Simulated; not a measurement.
# YGe2Rh2: properties at the relaxed cell, part 4 of 4

The task, for YGe2Rh2: measure the bulk modulus from energies at several volumes.

DFT PBEsol, scalar-relativistic, plane waves, PAW.

## (5) Point at V/V0 = 1.06

input.yaml

```yaml
crystal:
  lattice:
    - [-2.0785423774, 2.0785423774, 5.2365736361]
    - [2.0785423774, -2.0785423774, 5.2365736361]
    - [2.0785423774, 2.0785423774, -5.2365736361]
  atoms:
    - { symbol: "Y", position: [0.0, 0.0, 0.0] }
    - { symbol: Ge, position: [0.3775090271, 0.3775090271, 0.0] }
    - { symbol: Ge, position: [0.6224909729, 0.6224909729, 0.0] }
    - { symbol: Rh, position: [0.75, 0.25, 0.5] }
    - { symbol: Rh, position: [0.25, 0.75, 0.5] }
basis:
  ecutwfc: 420
kpoints:
  mp_grid: { grid: [12, 12, 12] }
hamiltonian:
  xc: pbesol
scf:
  occupations: { method: gaussian, width: 0.1 }
output:
  forces: true
  stress: true
  eigenvalues: true
  write_density: true
  write_potential: true
  elf: true
  volumetric_format: npy
relax:
  adjacent_minimum: "off"
  f_tol: 0.01
  max_steps: 30
  cell: { stress_tol: 0.1, fix: [volume] }
```

The run is started by

```bash
$ dft run input.yaml --threads 1 --pin off --max-ram 2560MiB --backend cpu --events-out ev --progress --plain --runs-dir out
```

What it wrote:

```text
Warning: RAYON_NUM_THREADS=1 ignored (pool sized by the plan → 1); use --threads N
Engine: dft, aarch64-unknown-linux-gnu
Pseudopotentials: kind: paw
Pseudopotential: Y, paw, valence charge 11, recommended cutoff 420 eV (normal), Y.paw
Pseudopotential: Ge, paw, valence charge 14, recommended cutoff 420 eV (normal), Ge.paw
Pseudopotential: Rh, paw, valence charge 17, recommended cutoff 420 eV (normal), Rh.paw
Functional definition: PBEsol
  exchange = pbesol_x
  correlation = pbesol_c
Crystal: 5 atoms, lattice volume = 90.495 Å³
Basis set: ecut = 420 eV, 1717 PW (Γ), exchange–correlation on 90×90×90 points (8 copies of the dense FFT grid, shifted against one another)
Bands: 44, of which v1, the nominal top of the filled ones, is band 37 counted from 1 (36 counted from 0)
Symmetry: 16 space group operations
Space group: I4/mmm (ITA 139), of the structure as read, at distance tolerance 4.5e-5 Å
k-points: 163 of 1728
Non-local potential: Y, projectors of the file, l = 0: 3, l = 1: 2, l = 2: 2, l = 3: 1
Non-local potential: Ge, projectors of the file, l = 0: 2, l = 1: 2, l = 2: 3, l = 3: 1
Non-local potential: Rh, projectors of the file, l = 0: 3, l = 1: 2, l = 2: 2, l = 3: 1
PAW form: soft (Blöchl's): semilocal exchange-correlation on the pseudo side does not see the compensation charge
PAW frozen core: Y, regenerated for the run's functional, and the local potential with it (the file was generated under x = pbe(κ = 0.804, μ = 0.2195149727645171), c = pbe(β = 0.06672455060314922))
PAW frozen core: Ge, regenerated for the run's functional, and the local potential with it (the file was generated under x = pbe(κ = 0.804, μ = 0.2195149727645171), c = pbe(β = 0.06672455060314922))
PAW frozen core: Rh, regenerated for the run's functional, and the local potential with it (the file was generated under x = pbe(κ = 0.804, μ = 0.2195149727645171), c = pbe(β = 0.06672455060314922))
PAW one-centre angular grid: Y, 590 points (default); XC on 64 Gauss nodes
PAW one-centre angular grid: Ge, 590 points (default); XC on 64 Gauss nodes
PAW one-centre angular grid: Rh, 590 points (default); XC on 64 Gauss nodes
Initial density: superposition of atomic densities (neutral atoms: chi_scale 0, normalization atom), corrected by the library's trained network
Initial wavefunctions: pseudopotential atomic-orbital guess
Functional: x = pbesol(κ = 0.804, μ = 0.12345679012345678), c = pbesol(β = 0.046)
SCF iter   1: F=—  HF=-24984.131713 eV  |F-HF|=—  |Δ(HF+E_count)|=         —  Δρ=8.19e-3  dr2=8.51e-2  ethr=1.77e-3  ⟨swp⟩=5.9  Hψ=24138  notcnv=0
preconditioner: auto → Kerker (q_TF=auto, 2.632 Å⁻¹)  [metal: Δε(μ)=0.010 eV  Ē_g=16.000 eV  σ=0.100 eV  W_gap=0.06  n_scr=32 (ndim 8)  ℏωp=28.9 eV  f_vac=0.000  D(μ)=2.26/eV (n_scr^D=10)]
SCF iter   2: F=—  HF=-24984.123189 eV  |F-HF|=—  |Δ(HF+E_count)|=   8.52e-3  Δρ=3.29e-3  dr2=1.72e-2  ethr=1.17e-4  ⟨swp⟩=1.0  Hψ=8476  notcnv=0
SCF iter   3: F=—  HF=-24984.121081 eV  |F-HF|=—  |Δ(HF+E_count)|=   2.11e-3  Δρ=8.44e-4  dr2=1.00e-3  ethr=2.35e-5  ⟨swp⟩=2.0  Hψ=8443  notcnv=0
SCF iter   4: F=—  HF=-24984.120906 eV  |F-HF|=—  |Δ(HF+E_count)|=   1.76e-4  Δρ=3.82e-4  dr2=3.67e-4  ethr=1.37e-6  ⟨swp⟩=2.0  Hψ=9299  notcnv=0
SCF iter   5: F=—  HF=-24984.120815 eV  |F-HF|=—  |Δ(HF+E_count)|=   9.05e-5  Δρ=1.62e-4  dr2=5.01e-5  ethr=5.03e-7  ⟨swp⟩=2.0  Hψ=11343  notcnv=0
SCF iter   6: F=—  HF=-24984.120968 eV  |F-HF|=—  |Δ(HF+E_count)|=   1.53e-4  Δρ=5.77e-5  dr2=3.25e-6  ethr=6.86e-8  ⟨swp⟩=2.0  Hψ=9112  notcnv=0
SCF iter   7: F=-24984.120967 eV  HF=-24984.120967 eV  |F-HF|=1.07e-8  |Δ(HF+E_count)|=   9.30e-7  Δρ=7.35e-6  dr2=4.16e-8  ethr=1.37e-10  ⟨swp⟩=10.1  Hψ=48206  notcnv=0
SCF 1 converged in 7 iterations: F = -24984.120967 eV  dr2 = 4.16e-8
relax step   1: F+E_penalty+E_count = -24984.12096713 eV  Δ(F+E_penalty+E_count) = +0.000e0 eV  max|allowed force component| = 2.258e-1 eV/Å  Δτ_max = 0.0000 Å  P = -7.870 GPa  Ω = 90.495 Å³  fix = [volume]  reactions: volume -7.870 GPa  (7 SCF iters, dr2 threshold 1.00e-7 eV, accepted)
Initial density: handed on by an earlier stage of this run
Initial wavefunctions: those handed on with the density
iter 1 solved again at ethr=1.21e-6 eV; its pass at ethr=3.10e-3 eV (dr2=8.82e-4 eV) is discarded
SCF iter   1: F=—  HF=-24984.123839 eV  |F-HF|=—  |Δ(HF+E_count)|=         —  Δρ=1.19e-3  dr2=8.79e-4  ethr=1.21e-6  ⟨swp⟩=2.0  Hψ=29729  notcnv=0
preconditioner: auto → Kerker (q_TF=auto, 2.632 Å⁻¹)  [metal: Δε(μ)=0.010 eV  Ē_g=16.040 eV  σ=0.100 eV  W_gap=0.05  n_scr=32 (ndim 8)  ℏωp=28.9 eV  f_vac=0.000  D(μ)=2.38/eV (n_scr^D=14)]
SCF iter   2: F=—  HF=-24984.123759 eV  |F-HF|=—  |Δ(HF+E_count)|=   8.01e-5  Δρ=6.09e-4  dr2=2.97e-4  ethr=1.20e-6  ⟨swp⟩=1.0  Hψ=7172  notcnv=0
SCF iter   3: F=—  HF=-24984.123879 eV  |F-HF|=—  |Δ(HF+E_count)|=   1.20e-4  Δρ=8.26e-5  dr2=1.83e-5  ethr=4.07e-7  ⟨swp⟩=2.3  Hψ=11130  notcnv=0
SCF iter   4: F=—  HF=-24984.123876 eV  |F-HF|=—  |Δ(HF+E_count)|=   3.23e-6  Δρ=4.54e-5  dr2=2.26e-6  ethr=2.50e-8  ⟨swp⟩=2.0  Hψ=11212  notcnv=0
iter 5 did not close the SCF: its close was put off for the readings that it lacked (scf_convergence_deferred on its scf_iter line)
SCF iter   5: F=-24984.123874 eV  HF=-24984.123874 eV  |F-HF|=1.04e-7  |Δ(HF+E_count)|=   1.24e-6  Δρ=1.97e-5  dr2=2.20e-7  ethr=3.10e-9  ⟨swp⟩=2.0  Hψ=11606  notcnv=0
SCF iter   6: F=-24984.123874 eV  HF=-24984.123874 eV  |F-HF|=2.57e-8  |Δ(HF+E_count)|=   2.31e-8  Δρ=4.90e-6  dr2=3.65e-8  ethr=3.01e-10  ⟨swp⟩=6.0  Hψ=44527  notcnv=0
SCF 2 converged in 6 iterations: F = -24984.123874 eV  dr2 = 3.65e-8
relax step   2: F+E_penalty+E_count = -24984.12387425 eV  Δ(F+E_penalty+E_count) = -2.907e-3 eV  max|allowed force component| = 2.193e-2 eV/Å  Δτ_max = 0.0125 Å  P = -7.534 GPa  Ω = 90.495 Å³  energy of the carried Pulay correction = -4.276e-18 eV  fix = [volume]  reactions: volume -7.534 GPa  (6 SCF iters, dr2 threshold 5.00e-7 eV, accepted)
iter 1 solved again at ethr=3.41e-8 eV; its pass at ethr=3.10e-3 eV (dr2=2.49e-5 eV) is discarded
SCF iter   1: F=—  HF=-24984.124016 eV  |F-HF|=—  |Δ(HF+E_count)|=         —  Δρ=1.57e-4  dr2=9.51e-6  ethr=3.41e-8  ⟨swp⟩=3.0  Hψ=31838  notcnv=0
preconditioner: auto → Kerker (q_TF=auto, 2.632 Å⁻¹)  [metal: Δε(μ)=0.008 eV  Ē_g=16.038 eV  σ=0.100 eV  W_gap=0.05  n_scr=32 (ndim 8)  ℏωp=28.9 eV  f_vac=0.000  D(μ)=2.32/eV (n_scr^D=14)]
SCF iter   2: F=—  HF=-24984.124016 eV  |F-HF|=—  |Δ(HF+E_count)|=   9.72e-8  Δρ=8.74e-5  dr2=3.55e-6  ethr=1.30e-8  ⟨swp⟩=1.0  Hψ=7172  notcnv=0
SCF iter   3: F=—  HF=-24984.124015 eV  |F-HF|=—  |Δ(HF+E_count)|=   6.94e-7  Δρ=1.11e-5  dr2=9.59e-8  ethr=4.86e-9  ⟨swp⟩=2.0  Hψ=11125  notcnv=0
iter 4 did not close the SCF: its close was put off for the readings that it lacked (scf_convergence_deferred on its scf_iter line)
SCF iter   4: F=-24984.124015 eV  HF=-24984.124015 eV  |F-HF|=3.51e-8  |Δ(HF+E_count)|=   1.35e-8  Δρ=5.22e-6  dr2=1.89e-8  ethr=1.31e-10  ⟨swp⟩=2.0  Hψ=11072  notcnv=0
iter 5 did not close the SCF: its close was put off for the readings that it lacked (scf_convergence_deferred on its scf_iter line)
SCF iter   5: F=-24984.124015 eV  HF=-24984.124015 eV  |F-HF|=3.86e-10  |Δ(HF+E_count)|=   1.58e-8  Δρ=1.57e-6  dr2=2.42e-9  ethr=2.59e-11  ⟨swp⟩=2.0  Hψ=11256  notcnv=0
SCF iter   6: F=-24984.124015 eV  HF=-24984.124015 eV  |F-HF|=1.93e-10  |Δ(HF+E_count)|=  2.36e-10  Δρ=4.76e-7  dr2=3.02e-10  ethr=3.31e-12  ⟨swp⟩=4.6  Hψ=36878  notcnv=0
SCF 3 converged in 6 iterations: F = -24984.124015 eV  dr2 = 3.02e-10
relax step   3: F+E_penalty+E_count = -24984.12401524 eV  Δ(F+E_penalty+E_count) = -1.410e-4 eV  max|allowed force component| = 1.539e-4 eV/Å  Δτ_max = 0.0011 Å  P = -7.492 GPa  Ω = 90.495 Å³  fix = [volume]  reactions: volume -7.492 GPa  (6 SCF iters, dr2 threshold 7.77e-8 eV, accepted)
Initial wavefunctions: pseudopotential atomic-orbital guess (no wavefunctions were taken with the density)
iter 1 solved again at ethr=1.83e-7 eV; its pass at ethr=3.10e-3 eV (dr2=1.34e-4 eV) is discarded
SCF iter   1: F=—  HF=-24984.123851 eV  |F-HF|=—  |Δ(HF+E_count)|=         —  Δρ=1.43e-6  dr2=1.24e-9  ethr=1.83e-7  ⟨swp⟩=3.0  Hψ=40201  notcnv=0
eigensolver tolerance schedule: the retry pair's looser diagonalisation over-reported the residual by 108307.93 of it (diagonalisation noise at an unbounded share of the residual, at the tolerance the schedule requests for it); recorded, not acted on — ethr = c·dr2/N_el stays at c = 1.0e-1
preconditioner: auto → Kerker (q_TF=auto, 2.632 Å⁻¹)  [metal: Δε(μ)=0.008 eV  Ē_g=16.038 eV  σ=0.100 eV  W_gap=0.04  n_scr=32 (ndim 8)  ℏωp=28.9 eV  f_vac=0.000  D(μ)=2.32/eV (n_scr^D=14)]
SCF iter   2: F=—  HF=-24984.124016 eV  |F-HF|=—  |Δ(HF+E_count)|=   1.65e-4  Δρ=8.88e-7  dr2=3.97e-10  ethr=1.69e-12  ⟨swp⟩=3.5  Hψ=19358  notcnv=0
iter 3 did not close the SCF: its close was put off for the readings that it lacked (scf_convergence_deferred on its scf_iter line)
SCF iter   3: F=-24984.124016 eV  HF=-24984.124016 eV  |F-HF|=2.80e-10  |Δ(HF+E_count)|=  4.47e-10  Δρ=5.52e-7  dr2=1.90e-10  ethr=1.00e-12  ⟨swp⟩=2.0  Hψ=8817  notcnv=0
iter 4 did not close the SCF: its close was put off for the readings that it lacked (scf_convergence_deferred on its scf_iter line)
SCF iter   4: F=-24984.124016 eV  HF=-24984.124016 eV  |F-HF|=5.09e-11  |Δ(HF+E_count)|=  1.06e-10  Δρ=1.89e-7  dr2=5.37e-11  ethr=1.00e-12  ⟨swp⟩=2.0  Hψ=8807  notcnv=0
iter 5 did not close the SCF: its close was put off for the readings that it lacked (scf_convergence_deferred on its scf_iter line)
SCF iter   5: F=-24984.124016 eV  HF=-24984.124016 eV  |F-HF|=6.55e-11  |Δ(HF+E_count)|=  7.28e-12  Δρ=2.60e-7  dr2=3.47e-11  ethr=1.00e-12  ⟨swp⟩=1.0  Hψ=7172  notcnv=0
iter 6 did not close the SCF: its close was put off for the readings that it lacked (scf_convergence_deferred on its scf_iter line)
SCF iter   6: F=-24984.124016 eV  HF=-24984.124016 eV  |F-HF|=1.46e-11  |Δ(HF+E_count)|=  1.82e-11  Δρ=1.39e-7  dr2=9.71e-12  ethr=1.00e-12  ⟨swp⟩=1.0  Hψ=7172  notcnv=0
SCF iter   7: F=-24984.124016 eV  HF=-24984.124016 eV  |F-HF|=1.09e-11  |Δ(HF+E_count)|=  3.64e-12  Δρ=1.11e-7  dr2=4.95e-12  ethr=1.00e-12  ⟨swp⟩=3.0  Hψ=26849  notcnv=0
SCF 4 converged in 7 iterations: F = -24984.124016 eV  dr2 = 4.95e-12
relax step   4: F+E_penalty+E_count = -24984.12401608 eV  Δ(F+E_penalty+E_count) = -8.395e-7 eV  max|allowed force component| = 1.584e-4 eV/Å  Δτ_max = 0.0000 Å  P = -7.492 GPa  Ω = 90.495 Å³  fix = [volume]  reactions: volume -7.492 GPa  stress off target by 1.44e-3 GPa on what of the cell is left free  SCF on the basis re-selected at this cell (its energy is not comparable with the rows above)  (7 SCF iters)
basis re-selected at this cell: Δ(F+E_penalty+E_count) = -8.395e-7 eV, ΔP = +0.000 GPa vs the last step (what re-selecting the basis moved, of the pressure what is left beyond the Pulay correction that the steps carried, after the strain that the cell walked since its last selection, with what the two solves' SCF thresholds leave and, on support functions, any second-order correction that the steps lacked; it is no measure of the basis error at this ecutwfc). This SCF's stress stands 1.44e-3 GPa from its target on what of the cell is left free (relax.cell.stress_tol is 1.00e-1 GPa) and its largest allowed force component is 1.58e-4 eV/Å (relax.f_tol is 1.00e-2 eV/Å): within both
SCF converged after 7 iterations
Free energy (F): -24984.124016 eV
Harris-Foulkes:  -24984.124016 eV  (|F-HF|=1.09e-11)
Internal energy: -24984.112410 eV  (E = F + TS)
E sigma→0 (E₀):  -24984.118213 eV
Entropy (-TS):   -0.011606 eV (-2.321 meV/atom)
Fermi energy:    14.848915 eV
--- Per-component energies (eV) ---
  E_band       = -611.209350
  E_kinetic    = 1677.803261
  E_local      = -9555.128362  (includes V_loc(G=0)·N_el)
  E_nonlocal   = 1607.127703
  E_hartree    = 3887.361009
  E_xc         = -764.721657
  E_vxc        = -886.086569  (∫ρ·V_xc dr)
  E_paw        = -13782.475801  (= ΣΔE_a)
  E_vpaw       = -1229.649746  (= ΣTr[D̂ρ^β])
  E_aug_tail   = 0.002412  (compensation charges beyond the density's cutoff)
  E_ewald      = -8056.618020
  E_core_change = 2.537045  (= ΣΔE_core)
  E_smearing   = -0.011606  (= −TS)
  E_closure    = 0.000000  (closes the sum)
  Σ components = -24984.124016   (vs F -24984.124016, Δ=0.00e0)
--- Forces (eV/Å), atoms counted from 1 ---
  atom   1  Y      0.00000000     0.00000000     0.00000000
  atom   2  Ge     0.00000000     0.00000000    -0.00015836
  atom   3  Ge     0.00000000     0.00000000     0.00015836
  atom   4  Rh     0.00000000    -0.00000000     0.00000000
  atom   5  Rh    -0.00000000    -0.00000000     0.00000000
  max |Σ_I F_I| component: 2.60e-17 eV/Å
--- Stress (GPa, compression-positive) ---
       -7.490908       0.000000       0.000000
        0.000000      -7.490908      -0.000000
        0.000000       0.000000      -7.493067
  P = ⅓ Tr σ = -7.4916 GPa (-74.916 kbar)
--- Band table (eV; the first three rows and the last of 163) ---
  k-point 0: bands = ["-63.6541", "-63.6298", "-31.7012", "-31.7012", "-31.5540", "-31.5540", "-31.5320", "-31.4990", "-28.0927", "-9.6944", "-9.6487", "-9.6487", "-9.5897", "-9.5881", "-9.5867", "-9.5867", "-9.5801", "-9.5671", "-9.5448", "-8.0764", "-8.0764", "-8.0651", "3.6409", "6.4812", "8.8784", "10.4349", "10.4349", "10.6166", "11.4428", "12.4957", "12.4957", "12.9628", "13.1829", "13.7311", "14.0121", "14.0121", "14.4767", "14.7501", "17.1486", "17.1486", "17.3092", "17.7251", "18.3872", "19.8572"]
  k-point 1: bands = ["-63.6533", "-63.6306", "-31.7025", "-31.6905", "-31.5653", "-31.5531", "-31.5309", "-31.5000", "-28.0922", "-9.6943", "-9.6491", "-9.6485", "-9.5897", "-9.5883", "-9.5871", "-9.5866", "-9.5810", "-9.5674", "-9.5443", "-8.0821", "-8.0806", "-8.0644", "3.7436", "6.4994", "9.0004", "10.2372", "10.5026", "10.7409", "11.3702", "12.3302", "12.6331", "12.9026", "13.1818", "13.6149", "13.6280", "13.9978", "14.4147", "14.9931", "16.0771", "17.3813", "17.6219", "18.1243", "19.1346", "19.2329"]
  k-point 2: bands = ["-63.6510", "-63.6328", "-31.7060", "-31.6612", "-31.5959", "-31.5505", "-31.5277", "-31.5029", "-28.0910", "-9.6942", "-9.6502", "-9.6484", "-9.5896", "-9.5895", "-9.5879", "-9.5859", "-9.5827", "-9.5684", "-9.5430", "-8.0968", "-8.0921", "-8.0620", "4.0220", "6.5503", "9.2880", "9.9260", "10.6949", "10.9762", "11.2821", "11.7325", "12.8146", "12.8550", "13.0858", "13.1606", "13.3259", "13.9487", "14.2991", "15.2421", "15.2967", "17.8185", "17.9018", "18.3644", "18.3901", "19.6392"]
  k-point 162: bands = ["-63.6541", "-63.6298", "-31.7013", "-31.7013", "-31.5540", "-31.5540", "-31.5326", "-31.4990", "-28.0918", "-9.6943", "-9.6483", "-9.6483", "-9.5959", "-9.5873", "-9.5873", "-9.5820", "-9.5747", "-9.5725", "-9.5436", "-8.0762", "-8.0754", "-8.0754", "4.5347", "5.0808", "9.1511", "10.4497", "10.4497", "10.6368", "11.1777", "12.1496", "12.1496", "12.1665", "13.7319", "14.3620", "14.3620", "14.7500", "14.8544", "15.9595", "17.1473", "17.5117", "17.7675", "17.7675", "18.0590", "19.4863"]
--- Relaxed structure (3 steps of the walk, 3 accepted, 1 SCFs on fresh bases) ---
  F+E_penalty+E_count = -24984.12401608 eV   max|allowed force component| = 1.584e-4 eV/Å   (the final SCF, on the basis selected at the relaxed cell)
  cell:  # Å, volume = 90.4951 Å³
    - [-2.078325496724127, 2.078325496724127, 5.237666603384501]
    - [2.078325496724127, -2.078325496724127, 5.237666603384501]
    - [2.078325496724127, 2.078325496724127, -5.237666603384501]
  atoms:
    - { symbol: Y, position: [-2.8986187285053955e-20, -2.8986187285053955e-20, 1.1147881753747752e-35] }
    - { symbol: Ge, position: [0.3762167035455432, 0.3762167035455432, -2.1989649107802313e-35] }
    - { symbol: Ge, position: [0.6237832964544566, 0.6237832964544566, -1.4588412242843444e-35] }
    - { symbol: Rh, position: [0.75, 0.25, 0.5] }
    - { symbol: Rh, position: [0.25, 0.75, 0.5] }
```

It took 2.9 min on 1 thread of Arm Neoverse V2, shared host; peak memory 0.77 GiB.

Step by step:

| step | E - E(step 1) (eV/cell) | largest force component (eV/Å) | pressure (GPa) | volume (Å³) |
| --- | --- | --- | --- | --- |
| 1 | 0.0000 | 0.2258 | -7.87 | 90.50 |
| 2 | -0.0029 | 0.0219 | -7.53 | 90.50 |
| 3 | -0.0030 | 0.0002 | -7.49 | 90.50 |
| 4 | -0.0030 | 0.0002 | -7.49 | 90.50 |

Step 1 is the start. Step 4 repeats the geometry before it on a plane-wave basis chosen anew for that cell, so its energy need not be comparable with the rows above.

Lengths and angles in the start's conventional setting:

|  | before | after | change |
| --- | --- | --- | --- |
| a (Å) | 4.157 | 4.157 | 0.0 % |
| b (Å) | 4.157 | 4.157 | 0.0 % |
| c (Å) | 10.473 | 10.475 | 0.0 % |
| volume (Å³/atom) | 18.10 | 18.10 | 0.0 % |
| shortest distance (Å) | 2.471 | 2.463 | -0.3 % |
| space group (0.01 Å) | I4/mmm | I4/mmm | same |

Forces and stress were held to the start's 16 operations: a distortion of lower symmetry was not tested.

The maps below are laid out on this run's own conventional cell (a, b, c = 4.157, 4.157, 10.475 Å).

Density in a lattice plane of the grid's cell (edges 4.16 and 10.48 Å, at 0.000 of the third edge), which holds Y and Ge and Rh.

Ten even steps from ' ' (0.07 e/Å³) to '@' (29.31 e/Å³):
```
..                  
                    
                    
        ..::..      
        --++--      
        ..::..      
%%..              ..
@@..              ..
                    
                    
                    
@@..              ..
%%..              ..
        ..::..      
        --++--      
        ..::..      
                    
                    
..                  
....              ..
```
Columns run along the first of these edges and rows up along the second, over one cell in 10 and 20 even steps from the bottom left corner. Atoms in the plane (fractional): Y at (0.00, 0.00), Ge at (0.00, 0.38), Ge at (0.00, 0.62), Rh at (0.50, 0.75), Rh at (0.50, 0.25).

ELF in the same plane.

Values, 12 rows by 6 columns:
```
0.68 0.29 0.20 0.34 0.20 0.28
0.11 0.22 0.26 0.38 0.26 0.22
0.30 0.26 0.60 0.78 0.60 0.26
0.07 0.37 0.29 0.38 0.29 0.37
0.08 0.35 0.46 0.34 0.46 0.35
0.61 0.52 0.27 0.18 0.27 0.52
0.08 0.35 0.46 0.34 0.46 0.35
0.07 0.37 0.29 0.38 0.29 0.37
0.30 0.26 0.60 0.78 0.60 0.26
0.11 0.22 0.26 0.38 0.26 0.22
0.68 0.28 0.20 0.34 0.20 0.29
0.33 0.84 0.08 0.18 0.08 0.84
```
Columns run along the first of these edges and rows up along the second, over one cell in 6 and 12 even steps from the bottom left corner. Atoms in the plane (fractional): Y at (0.00, 0.00), Ge at (0.00, 0.38), Ge at (0.00, 0.62), Rh at (0.50, 0.75), Rh at (0.50, 0.25).

Both are smooth fields of the valence electrons: close to the nuclei they are not physical.

The highest ELF values outside the cores: 0.61 on the Ge–Ge line, 1.3 Å from Ge; 0.50 beside Ge, off the lines to its neighbours, 1.3 Å from Ge.

## (6) Energy against volume

```csv
volume (Å³/atom),energy above the lowest point (meV/atom),pressure (GPa),gap on the mesh (eV)
16.050,32.3,10.72,0.00
16.562,7.6,4.89,0.00
17.075,0.0,-0.01,0.00
17.587,6.7,-4.09,0.00
18.099,25.4,-7.49,0.00
```

## (7) What came out

This closing draws on all 4 parts.

```
                     quantity          value
equilibrium volume of the fit  17.07 Å³/atom
                 bulk modulus        149 GPa
      its pressure derivative            4.9
```

What this shows: The fit puts the minimum at 17.07 Å³/atom with B = 149 GPa and B' = 4.9.
